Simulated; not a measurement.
# MoP4: one candidate structure, part 3 of 3

Where does MoP4 go from the start given, structure reported for this formula (C2/c, No. 15)?

DFT PBE, scalar-relativistic, plane waves, PAW. The steps go on from the part before.

## 4. Full relaxation

File input.yaml:

```yaml
crystal:
  lattice:
    - [2.6700703202, -5.6037069862, 0.0]
    - [2.6700703202, 5.6037069862, 0.0]
    - [-2.0780039761, 0.0, 5.4832718818]
  atoms:
    - { symbol: Mo, position: [0.9409064209, 0.0590935791, 0.25] }
    - { symbol: Mo, position: [0.0590935791, 0.9409064209, 0.75] }
    - { symbol: P, position: [0.1840153655, 0.3729520751, 0.6823533744] }
    - { symbol: P, position: [0.6270479249, 0.8159846345, 0.8176466256] }
    - { symbol: P, position: [0.8159846345, 0.6270479249, 0.3176466256] }
    - { symbol: P, position: [0.3729520751, 0.1840153655, 0.1823533744] }
    - { symbol: P, position: [0.0552773237, 0.4990088787, 0.1892892734] }
    - { symbol: P, position: [0.5009911213, 0.9447226763, 0.3107107266] }
    - { symbol: P, position: [0.9447226763, 0.5009911213, 0.8107107266] }
    - { symbol: P, position: [0.4990088787, 0.0552773237, 0.6892892734] }
basis:
  ecutwfc: 420
kpoints:
  mp_grid: { grid: [8, 8, 8] }
hamiltonian:
  xc: pbe
scf:
  occupations: { method: gaussian, width: 0.1 }
output:
  forces: true
  stress: true
  eigenvalues: true
relax:
  adjacent_minimum: "off"
  f_tol: 0.01
  max_steps: 80
  cell: { stress_tol: 0.05 }
```

Launch:

```sh
$ dft run input.yaml --threads 1 --pin off --max-ram 2560MiB --backend cpu --events-out ev --progress --plain --runs-dir out
```

Log:

```text
Warning: RAYON_NUM_THREADS=1 ignored (pool sized by the plan → 1); use --threads N
Engine: dft, x86_64-unknown-linux-gnu
Pseudopotentials: kind: paw
Pseudopotential: Mo, paw, valence charge 14, recommended cutoff 420 eV (normal), Mo.paw
Pseudopotential: P, paw, valence charge 5, recommended cutoff 420 eV (normal), P.paw
Functional definition: PBE
  parameter kappa = 0.804
  parameter beta = 0.06672455060314922
  exchange = pbe_x(kappa = kappa, mu = beta*pi^2/3)
  correlation = pbe_c(beta = beta)
Crystal: 10 atoms, lattice volume = 164.085 Å³
Basis set: ecut = 420 eV, 3213 PW (Γ), exchange–correlation on 90×90×80 points (8 copies of the dense FFT grid, shifted against one another)
Bands: 44, of which v1, the nominal top of the filled ones, is band 34 counted from 1 (33 counted from 0)
Symmetry: 4 space group operations
Space group: C2/c (ITA 15), of the structure as read, at distance tolerance 5.5e-5 Å
k-points: 150 of 512
Non-local potential: Mo, projectors of the file, l = 0: 3, l = 1: 2, l = 2: 2, l = 3: 1
Non-local potential: P, projectors of the file, l = 0: 2, l = 1: 2, l = 2: 2
PAW form: soft (Blöchl's): semilocal exchange-correlation on the pseudo side does not see the compensation charge
PAW one-centre angular grid: Mo, 590 points (default); XC on 64 Gauss nodes
PAW one-centre angular grid: P, 110 points (default); XC on 64 Gauss nodes
Initial density: superposition of atomic densities (neutral atoms: chi_scale 0, normalization atom), corrected by the library's trained network
Initial wavefunctions: pseudopotential atomic-orbital guess
Functional: x = pbe(κ = 0.804, μ = 0.2195149727645171), c = pbe(β = 0.06672455060314922)
SCF iter   1: F=—  HF=-15961.107209 eV  |F-HF|=—  |Δ(HF+E_count)|=         —  Δρ=7.31e-3  dr2=1.17e-1  ethr=1.77e-3  ⟨swp⟩=8.1  Hψ=33239  notcnv=0
preconditioner: auto → Kerker (q_TF=auto, 2.356 Å⁻¹)  [metal: Δε(μ)=0.016 eV  Ē_g=8.174 eV  σ=0.100 eV  W_gap=0.09  n_scr=36 (ndim 8)  ℏωp=20.9 eV  f_vac=0.000  D(μ)=0.83/eV (n_scr^D=0)]
SCF iter   2: F=—  HF=-15961.098234 eV  |F-HF|=—  |Δ(HF+E_count)|=   8.98e-3  Δρ=3.43e-3  dr2=2.01e-2  ethr=1.72e-4  ⟨swp⟩=1.3  Hψ=7867  notcnv=0  defer=13
SCF iter   3: F=—  HF=-15961.097067 eV  |F-HF|=—  |Δ(HF+E_count)|=   1.17e-3  Δρ=7.13e-4  dr2=1.04e-3  ethr=2.96e-5  ⟨swp⟩=2.3  Hψ=8317  notcnv=0  defer=13
SCF iter   4: F=—  HF=-15961.097146 eV  |F-HF|=—  |Δ(HF+E_count)|=   7.83e-5  Δρ=1.55e-4  dr2=8.39e-5  ethr=1.53e-6  ⟨swp⟩=2.4  Hψ=9716  notcnv=0  defer=13
SCF iter   5: F=—  HF=-15961.097137 eV  |F-HF|=—  |Δ(HF+E_count)|=   8.80e-6  Δρ=5.54e-5  dr2=1.44e-5  ethr=1.23e-7  ⟨swp⟩=2.5  Hψ=9841  notcnv=0  defer=13
SCF iter   6: F=—  HF=-15961.097138 eV  |F-HF|=—  |Δ(HF+E_count)|=   7.67e-7  Δρ=1.63e-5  dr2=7.92e-7  ethr=2.12e-8  ⟨swp⟩=2.0  Hψ=8968  notcnv=0  defer=13
SCF iter   7: F=-15961.097138 eV  HF=-15961.097138 eV  |F-HF|=9.48e-9  |Δ(HF+E_count)|=   1.55e-7  Δρ=3.73e-6  dr2=3.33e-8  ethr=1.47e-10  ⟨swp⟩=12.5  Hψ=34730  notcnv=0
SCF 1 converged in 7 iterations: F = -15961.097138 eV  dr2 = 3.33e-8
relax step   1: F+E_penalty+E_count = -15961.09713767 eV  Δ(F+E_penalty+E_count) = +0.000e0 eV  max|allowed force component| = 4.944e-2 eV/Å  Δτ_max = 0.0000 Å  P = +0.085 GPa  Ω = 164.085 Å³  (7 SCF iters, dr2 threshold 1.00e-7 eV, accepted)
Crystal: 10 atoms, lattice volume = 164.171 Å³
Basis set: ecut = 420 eV, 3225 PW (Γ), exchange–correlation on 90×90×80 points (8 copies of the dense FFT grid, shifted against one another)
Initial density: handed on by an earlier stage of this run
Initial wavefunctions: those handed on with the density
iter 1 solved again at ethr=1.56e-7 eV; its pass at ethr=3.10e-3 eV (dr2=1.06e-4 eV) is discarded
SCF iter   1: F=—  HF=-15961.097469 eV  |F-HF|=—  |Δ(HF+E_count)|=         —  Δρ=2.83e-4  dr2=1.17e-4  ethr=1.56e-7  ⟨swp⟩=3.1  Hψ=33857  notcnv=0
preconditioner: auto → Kerker (q_TF=auto, 2.356 Å⁻¹)  [metal: Δε(μ)=0.015 eV  Ē_g=8.182 eV  σ=0.100 eV  W_gap=0.08  n_scr=36 (ndim 8)  ℏωp=20.9 eV  f_vac=0.000  D(μ)=0.93/eV (n_scr^D=0)]
SCF iter   2: F=—  HF=-15961.097455 eV  |F-HF|=—  |Δ(HF+E_count)|=   1.40e-5  Δρ=1.64e-4  dr2=4.58e-5  ethr=1.56e-7  ⟨swp⟩=1.0  Hψ=6601  notcnv=0
SCF iter   3: F=—  HF=-15961.097447 eV  |F-HF|=—  |Δ(HF+E_count)|=   7.64e-6  Δρ=1.95e-5  dr2=6.80e-7  ethr=6.74e-8  ⟨swp⟩=2.2  Hψ=9418  notcnv=0
iter 4 did not close the SCF: its close was put off for the readings that it lacked (scf_convergence_deferred on its scf_iter line)
SCF iter   4: F=-15961.097447 eV  HF=-15961.097447 eV  |F-HF|=1.40e-8  |Δ(HF+E_count)|=   1.32e-8  Δρ=4.84e-6  dr2=6.61e-8  ethr=1.00e-9  ⟨swp⟩=2.4  Hψ=10454  notcnv=0
iter 5 did not close the SCF: its close was put off for the readings that it lacked (scf_convergence_deferred on its scf_iter line)
SCF iter   5: F=-15961.097447 eV  HF=-15961.097447 eV  |F-HF|=6.00e-10  |Δ(HF+E_count)|=   3.63e-9  Δρ=1.19e-6  dr2=2.75e-9  ethr=9.72e-11  ⟨swp⟩=2.7  Hψ=10664  notcnv=0
SCF iter   6: F=-15961.097447 eV  HF=-15961.097447 eV  |F-HF|=3.82e-11  |Δ(HF+E_count)|=   1.22e-9  Δρ=2.54e-7  dr2=1.27e-10  ethr=4.04e-12  ⟨swp⟩=3.7  Hψ=22981  notcnv=0
SCF 2 converged in 6 iterations: F = -15961.097447 eV  dr2 = 1.27e-10
relax step   2: F+E_penalty+E_count = -15961.09744728 eV  Δ(F+E_penalty+E_count) = -3.096e-4 eV  max|allowed force component| = 1.655e-2 eV/Å  Δτ_max = 0.0024 Å  P = -0.034 GPa  Ω = 164.171 Å³  energy of the carried Pulay correction = -1.609e-5 eV  (6 SCF iters, dr2 threshold 1.53e-7 eV, accepted)
Crystal: 10 atoms, lattice volume = 164.186 Å³
iter 1 solved again at ethr=1.72e-8 eV; its pass at ethr=3.10e-3 eV (dr2=1.17e-5 eV) is discarded
SCF iter   1: F=—  HF=-15961.097556 eV  |F-HF|=—  |Δ(HF+E_count)|=         —  Δρ=9.40e-5  dr2=1.35e-5  ethr=1.72e-8  ⟨swp⟩=3.7  Hψ=35080  notcnv=0
preconditioner: auto → Kerker (q_TF=auto, 2.356 Å⁻¹)  [metal: Δε(μ)=0.014 eV  Ē_g=8.183 eV  σ=0.100 eV  W_gap=0.08  n_scr=36 (ndim 8)  ℏωp=20.9 eV  f_vac=0.000  D(μ)=0.93/eV (n_scr^D=0)]
SCF iter   2: F=—  HF=-15961.097552 eV  |F-HF|=—  |Δ(HF+E_count)|=   3.75e-6  Δρ=5.51e-5  dr2=5.05e-6  ethr=1.72e-8  ⟨swp⟩=1.0  Hψ=6601  notcnv=0
SCF iter   3: F=—  HF=-15961.097551 eV  |F-HF|=—  |Δ(HF+E_count)|=   8.69e-7  Δρ=6.62e-6  dr2=9.95e-8  ethr=7.42e-9  ⟨swp⟩=2.2  Hψ=9581  notcnv=0
iter 4 did not close the SCF: its close was put off for the readings that it lacked (scf_convergence_deferred on its scf_iter line)
SCF iter   4: F=-15961.097551 eV  HF=-15961.097551 eV  |F-HF|=1.87e-9  |Δ(HF+E_count)|=   3.26e-9  Δρ=1.92e-6  dr2=1.46e-8  ethr=1.46e-10  ⟨swp⟩=2.4  Hψ=10546  notcnv=0
iter 5 did not close the SCF: its close was put off for the readings that it lacked (scf_convergence_deferred on its scf_iter line)
SCF iter   5: F=-15961.097551 eV  HF=-15961.097551 eV  |F-HF|=9.82e-11  |Δ(HF+E_count)|=   1.66e-9  Δρ=6.34e-7  dr2=1.31e-9  ethr=2.15e-11  ⟨swp⟩=2.6  Hψ=10369  notcnv=0
SCF iter   6: F=-15961.097551 eV  HF=-15961.097551 eV  |F-HF|=1.82e-12  |Δ(HF+E_count)|=  4.51e-10  Δρ=1.65e-7  dr2=8.07e-11  ethr=1.92e-12  ⟨swp⟩=3.4  Hψ=23816  notcnv=0
SCF 3 converged in 6 iterations: F = -15961.097551 eV  dr2 = 8.07e-11
relax step   3: F+E_penalty+E_count = -15961.09755099 eV  Δ(F+E_penalty+E_count) = -1.037e-4 eV  max|allowed force component| = 4.398e-3 eV/Å  Δτ_max = 0.0009 Å  P = -0.018 GPa  Ω = 164.186 Å³  energy of the carried Pulay correction = -1.903e-5 eV  (6 SCF iters, dr2 threshold 3.51e-8 eV, accepted)
Initial wavefunctions: pseudopotential atomic-orbital guess (no wavefunctions were taken with the density)
iter 1 solved again at ethr=1.68e-6 eV; its pass at ethr=3.10e-3 eV (dr2=1.14e-3 eV) is discarded
SCF iter   1: F=—  HF=-15961.097585 eV  |F-HF|=—  |Δ(HF+E_count)|=         —  Δρ=1.48e-5  dr2=9.62e-9  ethr=1.68e-6  ⟨swp⟩=3.0  Hψ=49258  notcnv=0
eigensolver tolerance schedule: the retry pair's looser diagonalisation over-reported the residual by 118452.70 of it (diagonalisation noise at an unbounded share of the residual, at the tolerance the schedule requests for it); recorded, not acted on — ethr = c·dr2/N_el stays at c = 1.0e-1
SCF iter   2: F=—  HF=-15961.097569 eV  |F-HF|=—  |Δ(HF+E_count)|=   1.55e-5  Δρ=7.48e-6  dr2=2.44e-9  ethr=1.41e-11  ⟨swp⟩=4.6  Hψ=19375  notcnv=0
SCF iter   3: F=—  HF=-15961.097570 eV  |F-HF|=—  |Δ(HF+E_count)|=   6.88e-7  Δρ=1.97e-6  dr2=1.62e-10  ethr=3.59e-12  ⟨swp⟩=1.2  Hψ=6694  notcnv=0
iter 4 did not close the SCF: its close was put off for the readings that it lacked (scf_convergence_deferred on its scf_iter line)
SCF iter   4: F=-15961.097570 eV  HF=-15961.097570 eV  |F-HF|=5.46e-12  |Δ(HF+E_count)|=   5.09e-8  Δρ=6.01e-8  dr2=7.03e-12  ethr=1.00e-12  ⟨swp⟩=1.3  Hψ=6717  notcnv=0
iter 5 did not close the SCF: its close was put off for the readings that it lacked (scf_convergence_deferred on its scf_iter line)
SCF iter   5: F=-15961.097570 eV  HF=-15961.097570 eV  |F-HF|=7.28e-12  |Δ(HF+E_count)|=  7.28e-12  Δρ=2.21e-8  dr2=1.52e-12  ethr=1.00e-12  ⟨swp⟩=1.2  Hψ=6648  notcnv=0
iter 6 did not close the SCF: its close was put off for the readings that it lacked (scf_convergence_deferred on its scf_iter line)
SCF iter   6: F=-15961.097570 eV  HF=-15961.097570 eV  |F-HF|=1.82e-12  |Δ(HF+E_count)|=  1.82e-12  Δρ=4.75e-9  dr2=9.14e-14  ethr=1.00e-12  ⟨swp⟩=1.2  Hψ=6675  notcnv=0
iter 7 did not close the SCF: its close was put off for the readings that it lacked (scf_convergence_deferred on its scf_iter line)
SCF iter   7: F=-15961.097570 eV  HF=-15961.097570 eV  |F-HF|=3.64e-12  |Δ(HF+E_count)|=  1.82e-12  Δρ=2.00e-9  dr2=1.52e-14  ethr=1.00e-12  ⟨swp⟩=1.3  Hψ=6661  notcnv=0
SCF iter   8: F=-15961.097570 eV  HF=-15961.097570 eV  |F-HF|=1.82e-12  |Δ(HF+E_count)|=  3.64e-12  Δρ=8.35e-10  dr2=1.06e-15  ethr=1.00e-12  ⟨swp⟩=4.4  Hψ=21309  notcnv=0
SCF 4 converged in 8 iterations: F = -15961.097570 eV  dr2 = 1.06e-15
relax step   4: F+E_penalty+E_count = -15961.09757019 eV  Δ(F+E_penalty+E_count) = -1.920e-5 eV  max|allowed force component| = 4.400e-3 eV/Å  Δτ_max = 0.0000 Å  P = -0.018 GPa  Ω = 164.186 Å³  stress off target by 2.44e-2 GPa  SCF on the basis re-selected at this cell (its energy is not comparable with the rows above)  (8 SCF iters)
basis re-selected at this cell: Δ(F+E_penalty+E_count) = -1.920e-5 eV, ΔP = +0.000 GPa vs the last step (what re-selecting the basis moved, of the pressure what is left beyond the Pulay correction that the steps carried, after the strain that the cell walked since its last selection, with what the two solves' SCF thresholds leave and, on support functions, any second-order correction that the steps lacked; it is no measure of the basis error at this ecutwfc). This SCF's stress stands 2.44e-2 GPa from its target on what of the cell is left free (relax.cell.stress_tol is 5.00e-2 GPa) and its largest allowed force component is 4.40e-3 eV/Å (relax.f_tol is 1.00e-2 eV/Å): within both
SCF converged after 8 iterations
Free energy (F): -15961.097570 eV
Harris-Foulkes:  -15961.097570 eV  (|F-HF|=1.82e-12)
Internal energy: -15961.092904 eV  (E = F + TS)
E sigma→0 (E₀):  -15961.095237 eV
Entropy (-TS):   -0.004666 eV (-0.467 meV/atom)
Fermi energy:    11.665028 eV
--- Per-component energies (eV) ---
  E_band       = -197.808186
  E_kinetic    = 1458.073325
  E_local      = -3281.955340  (includes V_loc(G=0)·N_el)
  E_nonlocal   = 553.546299
  E_hartree    = 1186.532687
  E_xc         = -864.748280
  E_vxc        = -952.274106  (∫ρ·V_xc dr)
  E_paw        = -10957.295047  (= ΣΔE_a)
  E_vpaw       = -348.263856  (= ΣTr[D̂ρ^β])
  E_aug_tail   = 0.000117  (compensation charges beyond the density's cutoff)
  E_ewald      = -4055.246664
  E_smearing   = -0.004666  (= −TS)
  E_closure    = -0.000000  (closes the sum)
  Σ components = -15961.097570   (vs F -15961.097570, Δ=0.00e0)
--- Forces (eV/Å), atoms counted from 1 ---
  atom   1  Mo    -0.00000000    -0.00199391    -0.00000000
  atom   2  Mo     0.00000000     0.00199391     0.00000000
  atom   3  P     -0.00411630    -0.00228452     0.00086907
  atom   4  P      0.00411630    -0.00228452    -0.00086907
  atom   5  P      0.00411630     0.00228452    -0.00086907
  atom   6  P     -0.00411630     0.00228452     0.00086907
  atom   7  P      0.00053583     0.00439993     0.00027649
  atom   8  P     -0.00053583     0.00439993    -0.00027649
  atom   9  P     -0.00053583    -0.00439993    -0.00027649
  atom  10  P      0.00053583    -0.00439993     0.00027649
  max |Σ_I F_I| component: 0.00e0 eV/Å
--- Stress (GPa, compression-positive) ---
       -0.008692       0.000000      -0.004700
        0.000000      -0.020878      -0.000000
       -0.004700      -0.000000      -0.022942
  P = ⅓ Tr σ = -0.0175 GPa (-0.175 kbar)
--- Band table (eV; the first three rows and the last of 150) ---
  k-point 0: bands = ["-49.2860", "-49.2692", "-23.6564", "-23.4766", "-23.4440", "-23.4267", "-23.3489", "-23.3308", "-4.3288", "-1.9027", "-0.5887", "-0.2626", "0.4886", "0.9699", "2.1936", "4.1548", "4.4371", "4.9753", "4.9795", "5.4999", "6.0168", "6.5626", "6.8092", "6.9227", "7.4080", "7.8664", "8.0302", "8.2076", "8.4018", "9.0170", "10.5967", "11.0394", "11.0864", "11.4207", "11.9713", "12.0601", "12.8429", "13.8652", "13.9570", "14.1321", "14.1692", "15.1044", "15.1317", "15.1607"]
  k-point 1: bands = ["-49.2853", "-49.2698", "-23.6509", "-23.4901", "-23.4364", "-23.4257", "-23.3486", "-23.3318", "-4.2672", "-2.0685", "-0.5796", "-0.2790", "0.5498", "0.9685", "2.3160", "4.0301", "4.4605", "5.0268", "5.0412", "5.5816", "6.0428", "6.3348", "6.7888", "7.1462", "7.3907", "7.7380", "7.9428", "8.0633", "8.8564", "8.9858", "10.2987", "10.6616", "11.1299", "11.7849", "11.9415", "12.2674", "13.0386", "13.5543", "13.8770", "14.0533", "14.2128", "14.8737", "14.9165", "15.3665"]
  k-point 2: bands = ["-49.2835", "-49.2716", "-23.6352", "-23.5170", "-23.4264", "-23.4233", "-23.3475", "-23.3344", "-4.0852", "-2.4673", "-0.5438", "-0.3209", "0.6482", "0.9524", "2.6724", "3.8302", "4.5037", "4.9349", "5.0543", "5.8224", "6.2264", "6.3305", "6.7706", "7.0929", "7.2945", "7.4540", "7.8262", "8.3532", "9.0922", "9.2205", "9.7973", "10.0794", "11.2002", "11.7673", "12.2937", "12.5228", "13.0228", "13.5791", "13.6884", "13.8985", "14.2828", "14.6665", "15.0970", "15.1083"]
  k-point 149: bands = ["-49.2776", "-49.2776", "-23.5813", "-23.5813", "-23.4189", "-23.4189", "-23.3422", "-23.3422", "-3.1946", "-3.1946", "-0.7505", "-0.7505", "0.6415", "0.6415", "3.2202", "3.2202", "4.5367", "4.5367", "5.9092", "5.9092", "6.6863", "6.6863", "6.8564", "6.8564", "8.3072", "8.3072", "8.8903", "8.8903", "9.1253", "9.1253", "9.3124", "9.3124", "10.0935", "10.0935", "12.8883", "12.8883", "12.9619", "12.9619", "13.3976", "13.3976", "14.2285", "14.2285", "14.6582", "14.6582"]
--- Relaxed structure (3 steps of the walk, 3 accepted, 1 SCFs on fresh bases) ---
  F+E_penalty+E_count = -15961.09757019 eV   max|allowed force component| = 4.400e-3 eV/Å   (the final SCF, on the basis selected at the relaxed cell)
  cell:  # Å, volume = 164.1864 Å³
    - [2.670903714455911, -5.606552807126661, 0.002030242937682736]
    - [2.670903714455911, 5.606552807126661, 0.002030242937682736]
    - [-2.0744832533067243, 1.473367762073507e-32, 5.480598293319777]
  atoms:
    - { symbol: Mo, position: [0.9410749086003597, 0.05892509139964028, 0.24999999999999997] }
    - { symbol: Mo, position: [0.058925091399640195, 0.9410749086003596, 0.7499999999999998] }
    - { symbol: P, position: [0.18422052438288108, 0.3730694492073664, 0.6827336273885174] }
    - { symbol: P, position: [0.6269305507926335, 0.8157794756171188, 0.8172663726114825] }
    - { symbol: P, position: [0.8157794756171188, 0.6269305507926335, 0.3172663726114825] }
    - { symbol: P, position: [0.37306944920736645, 0.18422052438288117, 0.18273362738851748] }
    - { symbol: P, position: [0.05534651141822354, 0.49924763974872965, 0.1894062156087045] }
    - { symbol: P, position: [0.50075236025127, 0.9446534885817761, 0.3105937843912954] }
    - { symbol: P, position: [0.9446534885817761, 0.50075236025127, 0.8105937843912955] }
    - { symbol: P, position: [0.49924763974872977, 0.05534651141822361, 0.6894062156087044] }
```

Wall time 2.4 min (1 thread of Intel Xeon 6975P-C (Granite Rapids), shared host); peak memory 1 GiB.

Relaxation path:

| step | E - E(step 1) (eV/cell) | largest force component (eV/Å) | pressure (GPa) | volume (Å³) |
| --- | --- | --- | --- | --- |
| 1 | 0.0000 | 0.0494 | 0.08 | 164.08 |
| 2 | -0.0003 | 0.0166 | -0.03 | 164.17 |
| 3 | -0.0004 | 0.0044 | -0.02 | 164.19 |
| 4 | -0.0004 | 0.0044 | -0.02 | 164.19 |

Step 1 is the start. Step 4 repeats the geometry before it on a plane-wave basis chosen anew for that cell, so its energy need not be comparable with the rows above.

Lengths and angles in the start's conventional setting:

|  | before | after | change |
| --- | --- | --- | --- |
| a (Å) | 5.340 | 5.342 | 0.0 % |
| b (Å) | 11.207 | 11.213 | +0.1 % |
| c (Å) | 5.864 | 5.860 | -0.1 % |
| β (°) | 110.76 | 110.69 | -0.1 % |
| volume (Å³/atom) | 16.41 | 16.42 | +0.1 % |
| shortest distance (Å) | 2.213 | 2.213 | 0.0 % |
| space group (0.01 Å) | C2/c | C2/c | same |

Forces and stress were held to the start's 4 operations: a distortion of lower symmetry was not tested.

## 5. Results

This closing draws on all 3 parts. Changes of volume or cell count from the first structure of part 1.

Formation energies count from the elements, computed with the same settings in runs not shown here.

```
                          quantity                                                                        value
               cell (conventional)  a = 5.342 Å, b = 11.213 Å, c = 5.860 Å, α = 90.00°, β = 110.69°, γ = 90.00°
                       space group                                                                C2/c (No. 15)
                            volume                                                                16.42 Å³/atom
                   gap on the mesh                                                                 none (metal)
formation energy from the elements                                                               -0.366 eV/atom
```

The space group stayed C2/c, and from the first guess the volume went from 16.12 to 16.42 Å³/atom. With -0.37 eV/atom it lies under the elements, which doesn't yet make it stable against other compounds of them.
